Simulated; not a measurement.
**W3N4: element swaps in one structure**

Aim: put other elements on the sites of W3N4 (W → Nb; N → O), relax each crystal within the symmetry of the start, and see how size, gap and stability follow.

Computed with an electronic-structure code (DFT PBEsol, scalar-relativistic, plane waves, PAW, unless a step's input says otherwise).

5 further runs of the same task are left out: 5 set aside as unsound or not needed.

## (1) The system as given

The structure is cubic, space group Pm-3m (No. 221). The conventional cell has a = 4.180 Å, b = 4.180 Å, c = 4.180 Å, α = 90.00°, β = 90.00°, γ = 90.00°. W (site symmetry 4/mmm) has 6 N at 2.09 Å as nearest neighbours. N (site symmetry m-3m) has 6 W at 2.09 Å as nearest neighbours. N (site symmetry 4/mmm) has 4 W at 2.09 Å as nearest neighbours.

Structure file:

```cif
data_structure
_symmetry_space_group_name_H-M 'P 1'
_symmetry_Int_Tables_number 1
_cell_length_a 4.1799
_cell_length_b 4.1799
_cell_length_c 4.1799
_cell_angle_alpha 90.000
_cell_angle_beta 90.000
_cell_angle_gamma 90.000
_cell_volume 73.03
loop_
_atom_site_label
_atom_site_type_symbol
_atom_site_fract_x
_atom_site_fract_y
_atom_site_fract_z
_atom_site_occupancy
W1 W 0.50000 0.50000 0.00000 1
W2 W 0.00000 0.50000 0.50000 1
W3 W 0.50000 0.00000 0.50000 1
N1 N 0.50000 0.50000 0.50000 1
N2 N 0.50000 0.00000 0.00000 1
N3 N 0.00000 0.50000 0.00000 1
N4 N 0.00000 0.00000 0.50000 1
```

This cell was relaxed beforehand with the same method: volume 10.43 Å³/atom, gap on the mesh none (metal).

## (2) W → Nb: the starting cell

Nb3N4 starts from the relaxed positions of W3N4, with all lengths scaled by 1.005, a guess from tabulated radii.

## (3) A first look at the start (Nb3N4)

The input, input.yaml:

```yaml
crystal:
  lattice:
    - [4.2010864053, 0.0, 0.0]
    - [0.0, 4.2010864053, 0.0]
    - [0.0, 0.0, 4.2010864053]
  atoms:
    - { symbol: Nb, position: [0.5, 0.5, 0.0] }
    - { symbol: Nb, position: [0.0, 0.5, 0.5] }
    - { symbol: Nb, position: [0.5, 0.0, 0.5] }
    - { symbol: "N", position: [0.5, 0.5, 0.5] }
    - { symbol: "N", position: [0.5, 0.0, 0.0] }
    - { symbol: "N", position: [0.0, 0.5, 0.0] }
    - { symbol: "N", position: [0.0, 0.0, 0.5] }
basis:
  ecutwfc: 420
kpoints:
  mp_grid: { grid: [4, 4, 4] }
hamiltonian:
  xc: pbesol
scf:
  occupations: { method: gaussian, width: 0.1 }
output:
  forces: true
  stress: true
  eigenvalues: true
```

Run with:

```
> dft run input.yaml --threads 2 --pin off --max-ram 5120MiB --backend cpu --events-out ev --progress --plain --runs-dir out
```

What it wrote, shortened:

```text
[...]
SCF converged after 6 iterations
Free energy (F): -15007.561835 eV
[...]
E sigma→0 (E₀):  -15007.549685 eV
Entropy (-TS):   -0.024301 eV (-3.472 meV/atom)
Fermi energy:    16.743788 eV
[...]
--- Forces (eV/Å), atoms counted from 1 ---
  atom   1  Nb     0.00000000    -0.00000000     0.00000000
  atom   2  Nb    -0.00000000    -0.00000000    -0.00000000
  atom   3  Nb     0.00000000     0.00000000    -0.00000000
  atom   4  N     -0.00000000     0.00000000     0.00000000
  atom   5  N      0.00000000     0.00000000    -0.00000000
  atom   6  N      0.00000000    -0.00000000     0.00000000
  atom   7  N      0.00000000     0.00000000    -0.00000000
[...]
--- Stress (GPa, compression-positive) ---
       15.913072       0.000000       0.000000
        0.000000      15.913072       0.000000
        0.000000       0.000000      15.913072
  P = ⅓ Tr σ = 15.9131 GPa (159.131 kbar)
--- Band table (eV; the first three rows and the last of 10) ---
[...]
```

It took 1.8 s on 2 threads of Intel Xeon Platinum 8175M at 2.50GHz (Skylake/Cascade Lake), shared host; peak memory 0.4 GiB.

Read-out: pressure 15.9 GPa, largest force 0.00 eV/Å, gap on this mesh none (metal). Stress or forces are large, so a loose relaxation on a coarse mesh comes first.

## (4) Coarse relaxation (Nb3N4)

input.yaml, as its differences from that of step 3:

```diff
@@ -16,3 +16,3 @@
 kpoints:
-  mp_grid: { grid: [4, 4, 4] }
+  mp_grid: { grid: [6, 6, 6] }
 hamiltonian:
@@ -25 +25,6 @@
   eigenvalues: true
+relax:
+  adjacent_minimum: "off"
+  f_tol: 0.05
+  max_steps: 60
+  cell: { stress_tol: 0.5 }
```

Run with:

```
> dft run input.yaml --threads 2 --pin off --max-ram 5120MiB --backend cpu --events-out ev --progress --plain --runs-dir out
```

What it wrote:

```text
Warning: RAYON_NUM_THREADS=2 ignored (pool sized by the plan → 2); use --threads N
Engine: dft, x86_64-unknown-linux-gnu
Pseudopotentials: kind: paw
Pseudopotential: Nb, paw, valence charge 13, recommended cutoff 420 eV (normal), Nb.paw
Pseudopotential: N, paw, valence charge 5, recommended cutoff 420 eV (normal), N.paw
Functional definition: PBEsol
  exchange = pbesol_x
  correlation = pbesol_c
Crystal: 7 atoms, lattice volume = 74.146 Å³
Basis set: ecut = 420 eV, 1419 PW (Γ), exchange–correlation on 60×60×60 points (8 copies of the dense FFT grid, shifted against one another)
Bands: 37, of which v1, the nominal top of the filled ones, is band 30 counted from 1 (29 counted from 0)
Symmetry: 48 space group operations
Space group: Pm-3m (ITA 221), of the structure as read, at distance tolerance 4.2e-5 Å
k-points: 20 of 216
Non-local potential: Nb, projectors of the file, l = 0: 3, l = 1: 2, l = 2: 2, l = 3: 1
Non-local potential: N, projectors of the file, l = 0: 2, l = 1: 2, l = 2: 1
PAW form: soft (Blöchl's): semilocal exchange-correlation on the pseudo side does not see the compensation charge
PAW frozen core: Nb, regenerated for the run's functional, and the local potential with it (the file was generated under x = pbe(κ = 0.804, μ = 0.2195149727645171), c = pbe(β = 0.06672455060314922))
PAW frozen core: N, regenerated for the run's functional, and the local potential with it (the file was generated under x = pbe(κ = 0.804, μ = 0.2195149727645171), c = pbe(β = 0.06672455060314922))
PAW one-centre angular grid: Nb, 590 points (default); XC on 64 Gauss nodes
PAW one-centre angular grid: N, 110 points (default); XC on 64 Gauss nodes
Initial density: superposition of atomic densities (neutral atoms: chi_scale 0, normalization atom), corrected by the library's trained network
Initial wavefunctions: pseudopotential atomic-orbital guess
Functional: x = pbesol(κ = 0.804, μ = 0.12345679012345678), c = pbesol(β = 0.046)
SCF iter   1: F=—  HF=-15007.482587 eV  |F-HF|=—  |Δ(HF+E_count)|=         —  Δρ=1.11e-2  dr2=6.99e-2  ethr=1.77e-3  ⟨swp⟩=7.0  Hψ=3162  notcnv=0
preconditioner: auto → LDOS  [metal: Δε(μ)=0.063 eV  Ē_g=9.052 eV  σ=0.100 eV  W_gap=0.34  n_scr=26 (ndim 8)  ℏωp=25.5 eV  f_vac=0.014  D(μ)=6.08/eV (n_scr^D=80)  β→1.0]
SCF iter   2: F=—  HF=-15007.466323 eV  |F-HF|=—  |Δ(HF+E_count)|=   1.63e-2  Δρ=3.66e-3  dr2=4.29e-3  ethr=1.19e-4  ⟨swp⟩=2.0  Hψ=1312  notcnv=0  defer=48
SCF iter   3: F=—  HF=-15007.465347 eV  |F-HF|=—  |Δ(HF+E_count)|=   9.77e-4  Δρ=1.11e-3  dr2=1.03e-3  ethr=7.26e-6  ⟨swp⟩=2.1  Hψ=1063  notcnv=0  defer=48
SCF iter   4: F=—  HF=-15007.465180 eV  |F-HF|=—  |Δ(HF+E_count)|=   1.67e-4  Δρ=4.47e-4  dr2=1.07e-4  ethr=1.74e-6  ⟨swp⟩=2.1  Hψ=943  notcnv=0  defer=48
SCF iter   5: F=—  HF=-15007.465153 eV  |F-HF|=—  |Δ(HF+E_count)|=   2.62e-5  Δρ=1.05e-4  dr2=9.68e-6  ethr=1.82e-7  ⟨swp⟩=2.0  Hψ=1032  notcnv=0  defer=48
SCF iter   6: F=—  HF=-15007.465513 eV  |F-HF|=—  |Δ(HF+E_count)|=   3.60e-4  Δρ=2.36e-5  dr2=6.26e-7  ethr=1.64e-8  ⟨swp⟩=2.0  Hψ=1029  notcnv=0  defer=48
SCF iter   7: F=-15007.465513 eV  HF=-15007.465513 eV  |F-HF|=6.85e-8  |Δ(HF+E_count)|=   9.70e-8  Δρ=8.23e-6  dr2=7.66e-8  ethr=1.69e-10  ⟨swp⟩=9.7  Hψ=3153  notcnv=0
SCF 1 converged in 7 iterations: F = -15007.465513 eV  dr2 = 7.66e-8
relax step   1: F+E_penalty+E_count = -15007.46551319 eV  Δ(F+E_penalty+E_count) = +0.000e0 eV  max|allowed force component| = 6.480e-30 eV/Å  Δτ_max = 0.0000 Å  P = +16.183 GPa  Ω = 74.146 Å³  (7 SCF iters, dr2 threshold 1.00e-7 eV, accepted)
Crystal: 7 atoms, lattice volume = 78.441 Å³
Basis set: ecut = 420 eV, 1551 PW (Γ), exchange–correlation on 60×60×60 points (8 copies of the dense FFT grid, shifted against one another)
Initial density: handed on by an earlier stage of this run
Initial wavefunctions: those handed on with the density
iter 1 solved again at ethr=2.63e-4 eV; its pass at ethr=3.10e-3 eV (dr2=1.55e-1 eV) is discarded
SCF iter   1: F=—  HF=-15007.649361 eV  |F-HF|=—  |Δ(HF+E_count)|=         —  Δρ=1.42e-2  dr2=1.62e-1  ethr=2.63e-4  ⟨swp⟩=1.1  Hψ=3823  notcnv=0
preconditioner: auto → LDOS  [metal: Δε(μ)=0.057 eV  Ē_g=8.645 eV  σ=0.100 eV  W_gap=0.30  n_scr=26 (ndim 8)  ℏωp=24.8 eV  f_vac=0.021  D(μ)=6.23/eV (n_scr^D=80)  β→1.0]
SCF iter   2: F=—  HF=-15007.615449 eV  |F-HF|=—  |Δ(HF+E_count)|=   3.39e-2  Δρ=5.18e-3  dr2=1.27e-2  ethr=2.63e-4  ⟨swp⟩=2.0  Hψ=1230  notcnv=0
SCF iter   3: F=—  HF=-15007.613249 eV  |F-HF|=—  |Δ(HF+E_count)|=   2.20e-3  Δρ=2.06e-3  dr2=4.01e-3  ethr=2.15e-5  ⟨swp⟩=2.0  Hψ=1068  notcnv=0
SCF iter   4: F=—  HF=-15007.612507 eV  |F-HF|=—  |Δ(HF+E_count)|=   7.42e-4  Δρ=8.18e-4  dr2=5.38e-4  ethr=6.79e-6  ⟨swp⟩=2.1  Hψ=943  notcnv=0
SCF iter   5: F=—  HF=-15007.612789 eV  |F-HF|=—  |Δ(HF+E_count)|=   2.82e-4  Δρ=1.96e-4  dr2=5.49e-5  ethr=9.12e-7  ⟨swp⟩=2.0  Hψ=997  notcnv=0
SCF iter   6: F=—  HF=-15007.612777 eV  |F-HF|=—  |Δ(HF+E_count)|=   1.18e-5  Δρ=5.86e-5  dr2=4.67e-6  ethr=9.30e-8  ⟨swp⟩=2.0  Hψ=1046  notcnv=0
SCF iter   7: F=-15007.612776 eV  HF=-15007.612776 eV  |F-HF|=7.91e-8  |Δ(HF+E_count)|=   9.05e-7  Δρ=1.01e-5  dr2=1.07e-7  ethr=1.19e-9  ⟨swp⟩=6.9  Hψ=3222  notcnv=0
SCF 2 converged in 7 iterations: F = -15007.612776 eV  dr2 = 1.07e-7
relax step   2: F+E_penalty+E_count = -15007.61277618 eV  Δ(F+E_penalty+E_count) = -1.473e-1 eV  max|allowed force component| = 3.516e-29 eV/Å  Δτ_max = 0.0000 Å  P = -3.302 GPa  Ω = 78.441 Å³  energy of the carried Pulay correction = -1.291e-2 eV  (7 SCF iters, dr2 threshold 7.00e-7 eV, accepted)
Crystal: 7 atoms, lattice volume = 77.679 Å³
Basis set: ecut = 420 eV, 1503 PW (Γ), exchange–correlation on 60×60×60 points (8 copies of the dense FFT grid, shifted against one another)
iter 1 solved again at ethr=8.68e-6 eV; its pass at ethr=3.10e-3 eV (dr2=5.12e-3 eV) is discarded
SCF iter   1: F=—  HF=-15007.624121 eV  |F-HF|=—  |Δ(HF+E_count)|=         —  Δρ=2.34e-3  dr2=4.35e-3  ethr=8.68e-6  ⟨swp⟩=2.6  Hψ=3663  notcnv=0
preconditioner: auto → LDOS  [metal: Δε(μ)=0.059 eV  Ē_g=8.779 eV  σ=0.100 eV  W_gap=0.32  n_scr=26 (ndim 8)  ℏωp=24.9 eV  f_vac=0.014  D(μ)=6.25/eV (n_scr^D=80)  β→1.0]
SCF iter   2: F=—  HF=-15007.623201 eV  |F-HF|=—  |Δ(HF+E_count)|=   9.20e-4  Δρ=8.72e-4  dr2=3.46e-4  ethr=7.38e-6  ⟨swp⟩=2.0  Hψ=1083  notcnv=0
SCF iter   3: F=—  HF=-15007.623528 eV  |F-HF|=—  |Δ(HF+E_count)|=   3.27e-4  Δρ=3.52e-4  dr2=1.16e-4  ethr=5.86e-7  ⟨swp⟩=2.0  Hψ=1068  notcnv=0
SCF iter   4: F=—  HF=-15007.623507 eV  |F-HF|=—  |Δ(HF+E_count)|=   2.14e-5  Δρ=1.42e-4  dr2=1.56e-5  ethr=1.96e-7  ⟨swp⟩=2.1  Hψ=924  notcnv=0
SCF iter   5: F=—  HF=-15007.623504 eV  |F-HF|=—  |Δ(HF+E_count)|=   3.38e-6  Δρ=3.43e-5  dr2=1.63e-6  ethr=2.65e-8  ⟨swp⟩=2.0  Hψ=991  notcnv=0
SCF iter   6: F=-15007.623503 eV  HF=-15007.623503 eV  |F-HF|=1.28e-7  |Δ(HF+E_count)|=   3.49e-7  Δρ=1.03e-5  dr2=1.42e-7  ethr=1.19e-9  ⟨swp⟩=5.9  Hψ=2824  notcnv=0
SCF 3 converged in 6 iterations: F = -15007.623503 eV  dr2 = 1.42e-7
relax step   3: F+E_penalty+E_count = -15007.62350308 eV  Δ(F+E_penalty+E_count) = -1.073e-2 eV  max|allowed force component| = 2.599e-29 eV/Å  Δτ_max = 0.0000 Å  P = -0.240 GPa  Ω = 77.679 Å³  energy of the carried Pulay correction = -1.067e-2 eV  (6 SCF iters, dr2 threshold 7.00e-7 eV, accepted)
Initial wavefunctions: pseudopotential atomic-orbital guess (no wavefunctions were taken with the density)
iter 1 solved again at ethr=4.90e-8 eV; its pass at ethr=3.10e-3 eV (dr2=2.89e-5 eV) is discarded
SCF iter   1: F=—  HF=-15007.636750 eV  |F-HF|=—  |Δ(HF+E_count)|=         —  Δρ=3.08e-4  dr2=1.28e-5  ethr=4.90e-8  ⟨swp⟩=4.0  Hψ=5473  notcnv=0
preconditioner: auto → LDOS  [metal: Δε(μ)=0.058 eV  Ē_g=8.768 eV  σ=0.100 eV  W_gap=0.32  n_scr=26 (ndim 8)  ℏωp=24.9 eV  f_vac=0.014  D(μ)=6.21/eV (n_scr^D=80)  β→1.0]
SCF iter   2: F=—  HF=-15007.637166 eV  |F-HF|=—  |Δ(HF+E_count)|=   4.16e-4  Δρ=8.34e-5  dr2=3.76e-6  ethr=2.18e-8  ⟨swp⟩=2.0  Hψ=1089  notcnv=0
SCF iter   3: F=—  HF=-15007.637166 eV  |F-HF|=—  |Δ(HF+E_count)|=   4.94e-7  Δρ=1.35e-5  dr2=6.17e-8  ethr=6.37e-9  ⟨swp⟩=2.0  Hψ=1065  notcnv=0
SCF iter   4: F=—  HF=-15007.637166 eV  |F-HF|=—  |Δ(HF+E_count)|=   1.37e-8  Δρ=4.46e-6  dr2=2.02e-8  ethr=1.19e-11  ⟨swp⟩=6.7  Hψ=3180  notcnv=0
SCF iter   5: F=-15007.637166 eV  HF=-15007.637166 eV  |F-HF|=4.49e-9  |Δ(HF+E_count)|=   2.75e-9  Δρ=2.34e-6  dr2=5.19e-9  ethr=1.19e-11  ⟨swp⟩=4.0  Hψ=2155  notcnv=0
SCF 4 converged in 5 iterations: F = -15007.637166 eV  dr2 = 5.19e-9
relax step   4: F+E_penalty+E_count = -15007.63716619 eV  Δ(F+E_penalty+E_count) = -1.366e-2 eV  max|allowed force component| = 3.963e-29 eV/Å  Δτ_max = 0.0000 Å  P = +0.026 GPa  Ω = 77.679 Å³  stress off target by 2.64e-2 GPa  SCF on the basis re-selected at this cell (its energy is not comparable with the rows above)  (5 SCF iters)
basis re-selected at this cell: Δ(F+E_penalty+E_count) = -1.366e-2 eV, ΔP = +0.266 GPa vs the last step (what re-selecting the basis moved, of the pressure what is left beyond the Pulay correction that the steps carried, after the strain that the cell walked since its last selection, with what the two solves' SCF thresholds leave and, on support functions, any second-order correction that the steps lacked; it is no measure of the basis error at this ecutwfc). This SCF's stress stands 2.64e-2 GPa from its target on what of the cell is left free (relax.cell.stress_tol is 5.00e-1 GPa) and its largest allowed force component is 3.96e-29 eV/Å (relax.f_tol is 5.00e-2 eV/Å): within both
SCF converged after 5 iterations
Free energy (F): -15007.637166 eV
Harris-Foulkes:  -15007.637166 eV  (|F-HF|=4.49e-9)
Internal energy: -15007.606113 eV  (E = F + TS)
E sigma→0 (E₀):  -15007.621640 eV
Entropy (-TS):   -0.031053 eV (-4.436 meV/atom)
Fermi energy:    16.088053 eV
--- Per-component energies (eV) ---
  E_band       = -183.662685
  E_kinetic    = 1709.579335
  E_local      = -2986.392473  (includes V_loc(G=0)·N_el)
  E_nonlocal   = 537.908357
  E_hartree    = 949.602872
  E_xc         = -764.745041
  E_vxc        = -945.832763  (∫ρ·V_xc dr)
  E_paw        = -9539.370383  (= ΣΔE_a)
  E_vpaw       = -398.130850  (= ΣTr[D̂ρ^β])
  E_aug_tail   = 0.000416  (compensation charges beyond the density's cutoff)
  E_ewald      = -4914.867719
  E_core_change = 0.678522  (= ΣΔE_core)
  E_smearing   = -0.031053  (= −TS)
  E_closure    = -0.000000  (closes the sum)
  Σ components = -15007.637166   (vs F -15007.637166, Δ=0.00e0)
--- Forces (eV/Å), atoms counted from 1 ---
  atom   1  Nb     0.00000000    -0.00000000     0.00000000
  atom   2  Nb     0.00000000     0.00000000     0.00000000
  atom   3  Nb    -0.00000000     0.00000000     0.00000000
  atom   4  N     -0.00000000     0.00000000     0.00000000
  atom   5  N     -0.00000000    -0.00000000     0.00000000
  atom   6  N      0.00000000     0.00000000    -0.00000000
  atom   7  N      0.00000000     0.00000000    -0.00000000
  max |Σ_I F_I| component: 4.37e-29 eV/Å
--- Stress (GPa, compression-positive) ---
        0.026420      -0.000000      -0.000000
       -0.000000       0.026420       0.000000
       -0.000000       0.000000       0.026420
  P = ⅓ Tr σ = 0.0264 GPa (0.264 kbar)
--- Band table (eV; the first three rows and the last of 20) ---
  k-point 0: bands = ["-39.6274", "-39.4330", "-39.4330", "-16.1890", "-16.1890", "-16.1890", "-15.5722", "-15.5722", "-15.5722", "-15.3678", "-15.3678", "-15.3678", "-1.2563", "0.8512", "1.7078", "1.7078", "11.5413", "11.5413", "11.5413", "12.4609", "12.4609", "12.4609", "13.3502", "13.3502", "13.3502", "14.3176", "14.3176", "14.3176", "15.2951", "15.2951", "15.2951", "16.8085", "16.8085", "16.8085", "17.3452", "17.3452", "18.8541"]
  k-point 1: bands = ["-39.6160", "-39.4445", "-39.4328", "-16.1610", "-16.1610", "-16.1515", "-15.5831", "-15.5822", "-15.5822", "-15.4376", "-15.3881", "-15.3881", "-1.0593", "1.0150", "1.7394", "1.9045", "10.8578", "11.3721", "11.3721", "12.0888", "12.0888", "12.3931", "12.5379", "13.2509", "13.8300", "13.8300", "14.6338", "14.6338", "14.7131", "14.8009", "14.8009", "16.6141", "17.4314", "17.5515", "17.5515", "18.6680", "19.3759"]
  k-point 2: bands = ["-39.5864", "-39.4741", "-39.4325", "-16.0957", "-16.0957", "-16.0429", "-15.6153", "-15.6153", "-15.6100", "-15.6050", "-15.4247", "-15.4247", "-0.6288", "1.3196", "1.8678", "2.3440", "9.5708", "10.9253", "11.0862", "11.0862", "11.6571", "11.7607", "11.7607", "12.7106", "13.9239", "13.9239", "14.2513", "14.2656", "14.2656", "15.9554", "15.9554", "16.2211", "17.5510", "18.5186", "18.5186", "19.1861", "19.1861"]
  k-point 19: bands = ["-39.4963", "-39.4963", "-39.4963", "-16.7678", "-16.0797", "-16.0797", "-16.0797", "-15.4536", "-15.4536", "-15.2570", "-15.2570", "-15.2570", "1.3555", "3.2715", "3.2715", "3.2715", "7.7324", "7.7324", "7.7324", "9.2630", "10.1628", "10.1628", "10.1628", "10.4145", "10.4145", "10.4145", "14.7490", "14.7490", "18.5804", "18.5804", "18.5804", "19.1476", "19.1476", "19.1476", "19.8500", "19.8500", "20.0881"]
--- Relaxed structure (3 steps of the walk, 3 accepted, 1 SCFs on fresh bases) ---
  F+E_penalty+E_count = -15007.63716619 eV   max|allowed force component| = 3.963e-29 eV/Å   (the final SCF, on the basis selected at the relaxed cell)
  cell:  # Å, volume = 77.6789 Å³
    - [4.266787927932669, -4.172848212839011e-34, 7.703719777548943e-34]
    - [-6.740754805355325e-34, 4.266787927932669, 0.0]
    - [7.703719777548943e-34, 0.0, 4.266787927932669]
  atoms:
    - { symbol: Nb, position: [0.49999999999999994, 0.49999999999999994, 1.9613154420320246e-37] }
    - { symbol: Nb, position: [-1.9442605251474744e-36, 0.49999999999999994, 0.49999999999999994] }
    - { symbol: Nb, position: [0.49999999999999994, -2.472962948642404e-37, 0.49999999999999994] }
    - { symbol: N, position: [0.49999999999999994, 0.49999999999999994, 0.49999999999999994] }
    - { symbol: N, position: [0.49999999999999994, 2.8993358708521635e-37, -4.263729221877358e-38] }
    - { symbol: N, position: [-5.116475066260099e-37, 0.49999999999999994, 7.674712599395856e-38] }
    - { symbol: N, position: [-9.891851794823422e-37, -6.821966754883307e-38, 0.49999999999999994] }
```

It took 12 s on 2 threads of Intel Xeon Platinum 8175M at 2.50GHz (Skylake/Cascade Lake), shared host; peak memory 0.44 GiB.

The steps of the relaxation:

| step | energy from step 1 (eV/cell) | largest force component (eV/Å) | pressure (GPa) | volume (Å³) |
| --- | --- | --- | --- | --- |
| 1 | 0.0000 | 0.0000 | 16.18 | 74.15 |
| 2 | -0.1473 | 0.0000 | -3.30 | 78.44 |
| 3 | -0.1580 | 0.0000 | -0.24 | 77.68 |
| 4 | -0.1717 | 0.0000 | 0.03 | 77.68 |

Step 1 is the start. Step 4 repeats the geometry before it on a plane-wave basis chosen anew for that cell, so its energy need not be comparable with the rows above.

|  | before | after | change |
| --- | --- | --- | --- |
| a (Å) | 4.201 | 4.267 | +1.6 % |
| b (Å) | 4.201 | 4.267 | +1.6 % |
| c (Å) | 4.201 | 4.267 | +1.6 % |
| volume (Å³/atom) | 10.59 | 11.10 | +4.8 % |
| shortest distance (Å) | 2.101 | 2.133 | +1.6 % |
| space group (0.01 Å) | Pm-3m | Pm-3m | same |

Forces and stress were held to the start's 48 operations: a distortion of lower symmetry was not tested.

[end of part 1 of 4]
